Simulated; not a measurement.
# RbSr3: single points about a listed cell

How do energy, forces, pressure and gap of RbSr3 change under further strains and shifts, swapped elements, distortions that keep the symmetry, other functionals? Each case is one self-consistent run.

Program: an electronic-structure code. Level of theory: DFT PBEsol, scalar-relativistic, plane waves, PAW. These are calculated values, not measurements.

## (1) The starting structure

The structure is cubic, space group Pm-3m (No. 221). Conventional cell: a = 6.247 Å, b = 6.247 Å, c = 6.247 Å, α = 90.00°, β = 90.00°, γ = 90.00°. Rb (site symmetry m-3m) has 12 Sr at 4.42 Å as nearest neighbours. Sr (site symmetry 4/mmm) has 4 Rb at 4.42 Å and 8 Sr at 4.42 Å as nearest neighbours.

Coordinates:

```
Rb Sr
1.0
     6.24739    0.00000    0.00000
     0.00000    6.24739    0.00000
     0.00000    0.00000    6.24739
Rb Sr
1 3
Cartesian
  0.0000 0.0000 0.0000
  0.0000 3.1237 3.1237
  3.1237 0.0000 3.1237
  3.1237 3.1237 0.0000
```

The structure comes from the Materials Project (structure only).

## (2) One element swapped, cell strained: Sr → Ba, first probe

What differs from the listed cell: Ba takes all sites of Sr, and lengths are scaled by 1.045 as a first guess of the size; strain xx, yy, zz, yz, xz, xy = -3.5, -3.5, -3.5, +0.0, +0.0, +0.0 %.

File input.yaml:

```yaml
crystal:
  lattice:
    - [6.297616226, 0.0, 0.0]
    - [0.0, 6.297616226, 0.0]
    - [0.0, 0.0, 6.297616226]
  atoms:
    - { symbol: Rb, position: [0.0, 0.0, 0.0] }
    - { symbol: Ba, position: [0.0, 0.5, 0.5] }
    - { symbol: Ba, position: [0.5, 0.0, 0.5] }
    - { symbol: Ba, position: [0.5, 0.5, 0.0] }
basis:
  ecutwfc: 420
kpoints:
  mp_grid: { grid: [4, 4, 4] }
hamiltonian:
  xc: pbesol
scf:
  occupations: { method: gaussian, width: 0.1 }
output:
  forces: true
  stress: true
  eigenvalues: true
```

The program printed, cut to the lines that bear on the results:

```text
Warning: RAYON_NUM_THREADS=1 ignored (pool sized by the plan → 1); use --threads N
[...]
Pseudopotentials: kind: paw
Pseudopotential: Rb, paw, valence charge 9, recommended cutoff 420 eV (normal), Rb.paw
Pseudopotential: Ba, paw, valence charge 10, recommended cutoff 420 eV (normal), Ba.paw
Functional definition: PBEsol
[...]
Crystal: 4 atoms, lattice volume = 249.763 Å³
Basis set: ecut = 420 eV, 4945 PW (Γ), exchange–correlation on 90×90×90 points (8 copies of the dense FFT grid, shifted against one another)
Bands: 24, of which v1, the nominal top of the filled ones, is band 20 counted from 1 (19 counted from 0)
Symmetry: 48 space group operations
Space group: Pm-3m (ITA 221), of the structure as read, at distance tolerance 6.3e-5 Å
k-points: 10 of 64
[...]
SCF iter   1: F=—  HF=-20804.270691 eV  |F-HF|=—  |Δ(HF+E_count)|=         —  Δρ=1.83e-3  dr2=1.31e-2  ethr=1.77e-3  ⟨swp⟩=7.5  Hψ=1256  notcnv=0
[...]
SCF iter   7: F=-20804.267576 eV  HF=-20804.267576 eV  |F-HF|=1.84e-8  |Δ(HF+E_count)|=   7.33e-8  Δρ=2.11e-6  dr2=3.18e-8  ethr=2.56e-10  ⟨swp⟩=8.1  Hψ=1267  notcnv=0
[...]
SCF converged after 7 iterations
Free energy (F): -20804.267576 eV
[...]
E sigma→0 (E₀):  -20804.252189 eV
Entropy (-TS):   -0.030774 eV (-7.694 meV/atom)
Fermi energy:    5.255664 eV
[...]
--- Forces (eV/Å), atoms counted from 1 ---
  atom   1  Rb    -0.00000000    -0.00000000    -0.00000000
  atom   2  Ba     0.00000000     0.00000000     0.00000000
  atom   3  Ba     0.00000000    -0.00000000     0.00000000
  atom   4  Ba     0.00000000     0.00000000     0.00000000
[...]
--- Stress (GPa, compression-positive) ---
        0.159365       0.000000       0.000000
        0.000000       0.159365       0.000000
        0.000000       0.000000       0.159365
  P = ⅓ Tr σ = 0.1594 GPa (1.594 kbar)
--- Band table (eV; the first three rows and the last of 10) ---
  k-point 0: bands = ["-23.7953", "-23.7537", "-23.7537", "-22.6343", "-9.0969", "-9.0969", "-9.0969", "-8.9036", "-8.9036", "-8.9036", "-8.7774", "-8.7774", "-8.7774", "-6.7717", "-6.7717", "-6.7717", "2.5417", "4.4118", "4.7792", "4.7792", "5.3038", "5.3038", "5.3038", "7.3375"]
[...]
```

Wall time 4.6 s (1 thread of an Arm CPU, shared host); peak memory 0.42 GiB.

## (3) One element swapped, cell strained: Sr → Ba

Edit input.yaml of step 2 so:

```diff
@@ -13,3 +13,3 @@
 kpoints:
-  mp_grid: { grid: [4, 4, 4] }
+  mp_grid: { grid: [8, 8, 8] }
 hamiltonian:
@@ -22 +22,2 @@
   eigenvalues: true
+  populations: true
```

The program printed, cut to the lines that bear on the results:

```text
Warning: RAYON_NUM_THREADS=1 ignored (pool sized by the plan → 1); use --threads N
[...]
[... 4 set-up lines as earlier in the session ...]
[...]
Crystal: 4 atoms, lattice volume = 249.763 Å³
Basis set: ecut = 420 eV, 4945 PW (Γ), exchange–correlation on 90×90×90 points (8 copies of the dense FFT grid, shifted against one another)
Bands: 24, of which v1, the nominal top of the filled ones, is band 20 counted from 1 (19 counted from 0)
[... 2 set-up lines as earlier in the session ...]
k-points: 35 of 512
[...]
SCF iter   1: F=—  HF=-20804.284279 eV  |F-HF|=—  |Δ(HF+E_count)|=         —  Δρ=1.90e-3  dr2=1.05e-2  ethr=1.77e-3  ⟨swp⟩=8.1  Hψ=4556  notcnv=0
[...]
SCF converged after 7 iterations
Free energy (F): -20804.282657 eV
[...]
E sigma→0 (E₀):  -20804.273256 eV
Entropy (-TS):   -0.018803 eV (-4.701 meV/atom)
Fermi energy:    5.269398 eV
[...]
--- Forces (eV/Å), atoms counted from 1 ---
  atom   1  Rb    -0.00000000    -0.00000000    -0.00000000
  atom   2  Ba     0.00000000     0.00000000     0.00000000
  atom   3  Ba     0.00000000    -0.00000000    -0.00000000
  atom   4  Ba     0.00000000     0.00000000    -0.00000000
[...]
--- Stress (GPa, compression-positive) ---
        0.225492      -0.000000       0.000000
       -0.000000       0.225492       0.000000
       -0.000000       0.000000       0.225492
  P = ⅓ Tr σ = 0.2255 GPa (2.255 kbar)
--- Band table (eV; the first three rows and the last of 35) ---
[... band rows left out ...]
[...]
--- Löwdin populations: 4 sites ---
  site symbol       q [e]
     0     Rb      9.3228
     1     Ba      9.3687
     2     Ba      9.3687
     3     Ba      9.3687
  spilling = 0.040285 (of n_electrons = 39.000000)
```

Wall time 17 s (1 thread of an Arm CPU, shared host); peak memory 0.5 GiB.

By site:

```
atom  Löwdin electrons
 Rb1              9.32
 Ba2              9.37
 Ba3              9.37
 Ba4              9.37
```

The Löwdin counts miss 1.57 of the 39 electrons, which the atomic orbitals do not span, so they are no charges.

## (4) Another functional, on a distorted cell: r2SCAN

What differs from the listed cell: strain xx, yy, zz, yz, xz, xy = +0.1, +0.1, +0.1, +0.0, +0.0, +0.0 %.

File input.yaml:

```yaml
crystal:
  lattice:
    - [6.2528826988, 0.0, 0.0]
    - [0.0, 6.2528826988, 0.0]
    - [0.0, 0.0, 6.2528826988]
  atoms:
    - { symbol: Rb, position: [0.0, 0.0, 0.0] }
    - { symbol: Sr, position: [0.0, 0.5, 0.5] }
    - { symbol: Sr, position: [0.5, 0.0, 0.5] }
    - { symbol: Sr, position: [0.5, 0.5, 0.0] }
basis:
  ecutwfc: 500
kpoints:
  mp_grid: { grid: [8, 8, 8] }
hamiltonian:
  xc: r2scan
scf:
  occupations: { method: gaussian, width: 0.1 }
output:
  forces: true
  stress: true
  eigenvalues: true
```

The program printed, cut to the lines that bear on the results:

```text
Warning: RAYON_NUM_THREADS=1 ignored (pool sized by the plan → 1); use --threads N
[...]
[... 1 set-up line as earlier in the session ...]
Pseudopotential: Rb, paw, valence charge 9, recommended cutoff 500 eV (meta_gga), Rb.paw
Pseudopotential: Sr, paw, valence charge 10, recommended cutoff 500 eV (meta_gga), Sr.paw
Functional definition: r2SCAN
[...]
Crystal: 4 atoms, lattice volume = 244.479 Å³
Basis set: ecut = 500 eV, 6187 PW (Γ), exchange–correlation on 192×192×192 points (64 copies of the dense FFT grid, shifted against one another)
Bands: 24, of which v1, the nominal top of the filled ones, is band 20 counted from 1 (19 counted from 0)
[... 2 set-up lines as earlier in the session ...]
k-points: 35 of 512
[...]
SCF iter   1: F=—  HF=-13942.701140 eV  |F-HF|=—  |Δ(HF+E_count)|=         —  Δρ=2.39e-3  dr2=1.33e-2  dr2_τ=6.22e-3  ethr=1.77e-3  ⟨swp⟩=9.5  Hψ=4785  notcnv=0
[...]
SCF iter   8: F=-13942.765531 eV  HF=-13942.765531 eV  |F-HF|=1.18e-9  |Δ(HF+E_count)|=   4.18e-8  Δρ=8.94e-7  dr2=2.57e-9  dr2_τ=5.27e-10  ethr=2.56e-10  ⟨swp⟩=7.6  Hψ=4197  notcnv=0
[...]
SCF converged after 8 iterations
Free energy (F): -13942.765531 eV
[...]
E sigma→0 (E₀):  -13942.754480 eV
Entropy (-TS):   -0.022102 eV (-5.526 meV/atom)
Fermi energy:    4.255108 eV
[...]
--- Forces (eV/Å), atoms counted from 1 ---
  atom   1  Rb    -0.00000000     0.00000000     0.00000000
  atom   2  Sr     0.00000000     0.00000000     0.00000000
  atom   3  Sr    -0.00000000     0.00000000     0.00000000
  atom   4  Sr    -0.00000000    -0.00000000    -0.00000000
[...]
--- Stress (GPa, compression-positive) ---
        0.242409       0.000000       0.000000
        0.000000       0.242409       0.000000
        0.000000       0.000000       0.242409
  P = ⅓ Tr σ = 0.2424 GPa (2.424 kbar)
--- Band table (eV; the first three rows and the last of 35) ---
[... band rows left out ...]
[...]
```

Wall time 28 s (1 thread of an Arm CPU, shared host); peak memory 0.97 GiB.

## (5) A change within the space group

The change: strain xx, yy, zz, yz, xz, xy = +0.9, +0.9, +0.9, +0.0, +0.0, +0.0 %.

Edit input.yaml of step 4 so:

```diff
@@ -2,5 +2,5 @@
   lattice:
-    - [6.2528826988, 0.0, 0.0]
-    - [0.0, 6.2528826988, 0.0]
-    - [0.0, 0.0, 6.2528826988]
+    - [6.3017997234, 0.0, 0.0]
+    - [0.0, 6.3017997234, 0.0]
+    - [0.0, 0.0, 6.3017997234]
   atoms:
@@ -11,3 +11,3 @@
 basis:
-  ecutwfc: 500
+  ecutwfc: 420
 kpoints:
@@ -15,3 +15,3 @@
 hamiltonian:
-  xc: r2scan
+  xc: pbesol
 scf:
```

The program printed, cut to the lines that bear on the results:

```text
Warning: RAYON_NUM_THREADS=1 ignored (pool sized by the plan → 1); use --threads N
[...]
[... 2 set-up lines as earlier in the session ...]
Pseudopotential: Sr, paw, valence charge 10, recommended cutoff 420 eV (normal), Sr.paw
[... 1 set-up line as earlier in the session ...]
[...]
Crystal: 4 atoms, lattice volume = 250.261 Å³
Basis set: ecut = 420 eV, 4945 PW (Γ), exchange–correlation on 90×90×90 points (8 copies of the dense FFT grid, shifted against one another)
Bands: 24, of which v1, the nominal top of the filled ones, is band 20 counted from 1 (19 counted from 0)
[... 2 set-up lines as earlier in the session ...]
k-points: 35 of 512
[...]
SCF iter   1: F=—  HF=-13693.067501 eV  |F-HF|=—  |Δ(HF+E_count)|=         —  Δρ=9.98e-4  dr2=1.65e-3  ethr=1.77e-3  ⟨swp⟩=9.9  Hψ=4726  notcnv=0
[...]
SCF iter   6: F=-13693.068721 eV  HF=-13693.068721 eV  |F-HF|=3.19e-9  |Δ(HF+E_count)|=   4.44e-8  Δρ=2.58e-6  dr2=2.44e-8  ethr=2.56e-10  ⟨swp⟩=7.0  Hψ=4819  notcnv=0
[...]
SCF converged after 6 iterations
Free energy (F): -13693.068721 eV
[...]
E sigma→0 (E₀):  -13693.057800 eV
Entropy (-TS):   -0.021841 eV (-5.460 meV/atom)
Fermi energy:    3.983657 eV
[...]
--- Forces (eV/Å), atoms counted from 1 ---
  atom   1  Rb    -0.00000000    -0.00000000    -0.00000000
  atom   2  Sr     0.00000000    -0.00000000    -0.00000000
  atom   3  Sr    -0.00000000    -0.00000000    -0.00000000
  atom   4  Sr    -0.00000000     0.00000000    -0.00000000
[...]
--- Stress (GPa, compression-positive) ---
       -0.677983      -0.000000       0.000000
        0.000000      -0.677983       0.000000
        0.000000       0.000000      -0.677983
  P = ⅓ Tr σ = -0.6780 GPa (-6.780 kbar)
--- Band table (eV; the first three rows and the last of 35) ---
[... band rows left out ...]
[...]
```

Run time: 11 s. Hardware: 1 thread of an Arm CPU, shared host; peak memory 0.48 GiB.

## (6) A change within the space group

The change: strain xx, yy, zz, yz, xz, xy = +3.6, +3.6, +3.6, +0.0, +0.0, +0.0 %.

Edit input.yaml of step 5 so:

```diff
@@ -2,5 +2,5 @@
   lattice:
-    - [6.3017997234, 0.0, 0.0]
-    - [0.0, 6.3017997234, 0.0]
-    - [0.0, 0.0, 6.3017997234]
+    - [6.4737902324, 0.0, 0.0]
+    - [0.0, 6.4737902324, 0.0]
+    - [0.0, 0.0, 6.4737902324]
   atoms:
@@ -22 +22,2 @@
   eigenvalues: true
+  populations: true
```

The program printed, cut to the lines that bear on the results:

```text
Warning: RAYON_NUM_THREADS=1 ignored (pool sized by the plan → 1); use --threads N
[...]
[... 4 set-up lines as earlier in the session ...]
[...]
Crystal: 4 atoms, lattice volume = 271.316 Å³
Basis set: ecut = 420 eV, 5377 PW (Γ), exchange–correlation on 90×90×90 points (8 copies of the dense FFT grid, shifted against one another)
Bands: 24, of which v1, the nominal top of the filled ones, is band 20 counted from 1 (19 counted from 0)
[... 1 set-up line as earlier in the session ...]
Space group: Pm-3m (ITA 221), of the structure as read, at distance tolerance 6.5e-5 Å
k-points: 35 of 512
[...]
SCF iter   1: F=—  HF=-13692.945125 eV  |F-HF|=—  |Δ(HF+E_count)|=         —  Δρ=9.85e-4  dr2=1.69e-3  ethr=1.77e-3  ⟨swp⟩=10.1  Hψ=4760  notcnv=0
[...]
SCF converged after 6 iterations
Free energy (F): -13692.947049 eV
[...]
E sigma→0 (E₀):  -13692.935412 eV
Entropy (-TS):   -0.023273 eV (-5.818 meV/atom)
Fermi energy:    3.515724 eV
[...]
--- Forces (eV/Å), atoms counted from 1 ---
  atom   1  Rb    -0.00000000     0.00000000    -0.00000000
  atom   2  Sr     0.00000000     0.00000000     0.00000000
  atom   3  Sr     0.00000000    -0.00000000    -0.00000000
  atom   4  Sr     0.00000000    -0.00000000    -0.00000000
[...]
--- Stress (GPa, compression-positive) ---
       -1.142070       0.000000       0.000000
       -0.000000      -1.142070       0.000000
        0.000000       0.000000      -1.142070
  P = ⅓ Tr σ = -1.1421 GPa (-11.421 kbar)
--- Band table (eV; the first three rows and the last of 35) ---
[... band rows left out ...]
[...]
--- Löwdin populations: 4 sites ---
  site symbol       q [e]
     0     Rb      9.3646
     1     Sr      9.5330
     2     Sr      9.5330
     3     Sr      9.5330
  spilling = 0.026572 (of n_electrons = 39.000000)
```

It took 15 s on 1 thread of an Arm CPU, shared host; peak memory 0.48 GiB.

Per atom:

```
atom  Löwdin electrons
 Rb1              9.36
 Sr2              9.53
 Sr3              9.53
 Sr4              9.53
```

The Löwdin counts miss 1.04 of the 39 electrons, which the atomic orbitals do not span, so they are no charges.

## (7) A change within a subgroup

The change: strain xx, yy, zz, yz, xz, xy = +4.3, -1.7, +4.3, +0.0, +0.0, +0.0 %; atoms moved by 0.06 Å root mean square, at most 0.08 Å.

File input.yaml:

```yaml
crystal:
  lattice:
    - [6.5165848197, 0.0, 0.0]
    - [0.0, 6.1417417197, 0.0]
    - [0.0, 0.0, 6.5165848197]
  atoms:
    - { symbol: Rb, position: [0.0, 0.0, 0.0] }
    - { symbol: Sr, position: [0.0, 0.513582133, 0.5] }
    - { symbol: Sr, position: [0.5, 0.0, 0.5] }
    - { symbol: Sr, position: [0.5, 0.486417867, 0.0] }
basis:
  ecutwfc: 420
kpoints:
  mp_grid: { grid: [6, 6, 6] }
hamiltonian:
  xc: pbesol
scf:
  occupations: { method: gaussian, width: 0.1 }
output:
  forces: true
  stress: true
  eigenvalues: true
```

The program printed, cut to the lines that bear on the results:

```text
Warning: RAYON_NUM_THREADS=1 ignored (pool sized by the plan → 1); use --threads N
[...]
[... 4 set-up lines as earlier in the session ...]
[...]
Crystal: 4 atoms, lattice volume = 260.814 Å³
Basis set: ecut = 420 eV, 5113 PW (Γ), exchange–correlation on 90×90×90 points (8 copies of the dense FFT grid, shifted against one another)
Bands: 24, of which v1, the nominal top of the filled ones, is band 20 counted from 1 (19 counted from 0)
Symmetry: 8 space group operations
Space group: P-4m2 (ITA 115), of the structure as read, at distance tolerance 6.4e-5 Å
k-points: 40 of 216 (time reversal used)
[...]
SCF iter   1: F=—  HF=-13692.994725 eV  |F-HF|=—  |Δ(HF+E_count)|=         —  Δρ=9.85e-4  dr2=1.46e-3  ethr=1.77e-3  ⟨swp⟩=10.1  Hψ=5377  notcnv=0
[...]
SCF iter   6: F=-13692.996256 eV  HF=-13692.996256 eV  |F-HF|=7.65e-9  |Δ(HF+E_count)|=   2.28e-8  Δρ=2.45e-6  dr2=4.05e-8  ethr=2.56e-10  ⟨swp⟩=7.1  Hψ=5383  notcnv=0
[...]
SCF converged after 6 iterations
Free energy (F): -13692.996256 eV
[...]
E sigma→0 (E₀):  -13692.983967 eV
Entropy (-TS):   -0.024577 eV (-6.144 meV/atom)
Fermi energy:    3.720193 eV
[...]
--- Forces (eV/Å), atoms counted from 1 ---
  atom   1  Rb     0.00000000     0.00000000     0.00000000
  atom   2  Sr     0.00000000    -0.10919133     0.00000000
  atom   3  Sr    -0.00000000     0.00000000     0.00000000
  atom   4  Sr     0.00000000     0.10919133     0.00000000
[...]
--- Stress (GPa, compression-positive) ---
       -0.932785       0.000000       0.000000
        0.000000      -0.890939       0.000000
        0.000000       0.000000      -0.932785
  P = ⅓ Tr σ = -0.9188 GPa (-9.188 kbar)
--- Band table (eV; the first three rows and the last of 40) ---
[... band rows left out ...]
[...]
```

Wall time 21 s (1 thread of an Arm CPU, shared host); peak memory 0.48 GiB.

Sizes of the forces (eV/Å): Rb1 0.00, Sr2 0.11, Sr3 0.00, Sr4 0.11.

## (8) A distortion that keeps the symmetry

What differs from the listed cell: strain xx, yy, zz, yz, xz, xy = -3.0, -3.0, -3.0, +0.0, +0.0, +0.0 %.

File input.yaml:

```yaml
crystal:
  lattice:
    - [6.06077561, 0.0, 0.0]
    - [0.0, 6.06077561, 0.0]
    - [0.0, 0.0, 6.06077561]
  atoms:
    - { symbol: Rb, position: [0.0, 0.0, 0.0] }
    - { symbol: Sr, position: [0.0, 0.5, 0.5] }
    - { symbol: Sr, position: [0.5, 0.0, 0.5] }
    - { symbol: Sr, position: [0.5, 0.5, 0.0] }
basis:
  ecutwfc: 420
kpoints:
  mp_grid: { grid: [8, 8, 8] }
hamiltonian:
  xc: pbesol
scf:
  occupations: { method: gaussian, width: 0.1 }
output:
  forces: true
  stress: true
  eigenvalues: true
```

The program printed, cut to the lines that bear on the results:

```text
Warning: RAYON_NUM_THREADS=1 ignored (pool sized by the plan → 1); use --threads N
[...]
[... 4 set-up lines as earlier in the session ...]
[...]
Crystal: 4 atoms, lattice volume = 222.630 Å³
Basis set: ecut = 420 eV, 4385 PW (Γ), exchange–correlation on 90×90×90 points (8 copies of the dense FFT grid, shifted against one another)
Bands: 24, of which v1, the nominal top of the filled ones, is band 20 counted from 1 (19 counted from 0)
[... 1 set-up line as earlier in the session ...]
Space group: Pm-3m (ITA 221), of the structure as read, at distance tolerance 6.1e-5 Å
k-points: 35 of 512
[...]
SCF iter   1: F=—  HF=-13693.108054 eV  |F-HF|=—  |Δ(HF+E_count)|=         —  Δρ=1.05e-3  dr2=1.84e-3  ethr=1.77e-3  ⟨swp⟩=9.9  Hψ=4710  notcnv=0
[...]
SCF iter   6: F=-13693.108457 eV  HF=-13693.108457 eV  |F-HF|=1.88e-8  |Δ(HF+E_count)|=   2.47e-8  Δρ=3.45e-6  dr2=4.65e-8  ethr=2.56e-10  ⟨swp⟩=8.8  Hψ=4505  notcnv=0
[...]
SCF converged after 6 iterations
Free energy (F): -13693.108457 eV
[...]
E sigma→0 (E₀):  -13693.099654 eV
Entropy (-TS):   -0.017606 eV (-4.402 meV/atom)
Fermi energy:    4.724326 eV
[...]
--- Forces (eV/Å), atoms counted from 1 ---
  atom   1  Rb     0.00000000    -0.00000000     0.00000000
  atom   2  Sr     0.00000000     0.00000000     0.00000000
  atom   3  Sr     0.00000000     0.00000000    -0.00000000
  atom   4  Sr    -0.00000000     0.00000000     0.00000000
[...]
--- Stress (GPa, compression-positive) ---
        0.305619      -0.000000       0.000000
        0.000000       0.305619       0.000000
        0.000000       0.000000       0.305619
  P = ⅓ Tr σ = 0.3056 GPa (3.056 kbar)
--- Band table (eV; the first three rows and the last of 35) ---
[... band rows left out ...]
[...]
```

It took 10 s on 1 thread of an Arm CPU, shared host; peak memory 0.46 GiB.

## (9) Results

```
step                                             case  energy (meV/atom)  pressure (GPa)  largest force (eV/Å)  gap on the mesh (eV)
   3      one element swapped, cell strained: Sr → Ba                n/a             0.2                  0.00                  0.00
   4  another functional, on a distorted cell: r2SCAN                n/a             0.2                  0.00                  0.00
   5                  a change within the space group               +0.0            -0.7                  0.00                  0.00
   6                  a change within the space group              +30.6            -1.1                  0.00                  0.00
   7                       a change within a subgroup             +18.5*            -0.9                  0.11                  0.00
   8             a distortion that keeps the symmetry              -10.5             0.3                  0.00                  0.00
```

Energies are counted from step 5, with the smearing taken to zero; a star marks another k mesh, which can shift energies by itself, so starred rows don't rank against the others. Other atoms or functionals have another zero of energy (n/a). A gap of 0.00 means none on the mesh at this level.

What this shows: Among the distorted cells of the listed formula and level the largest force, 0.11 eV/Å, comes in step 7, shared by 2 atoms. The pressure is 0.3 GPa in the smallest cell and -1.1 GPa in the largest; between them shape and moved atoms count too. The distorted cells of the listed formula and level show no gap on the mesh.
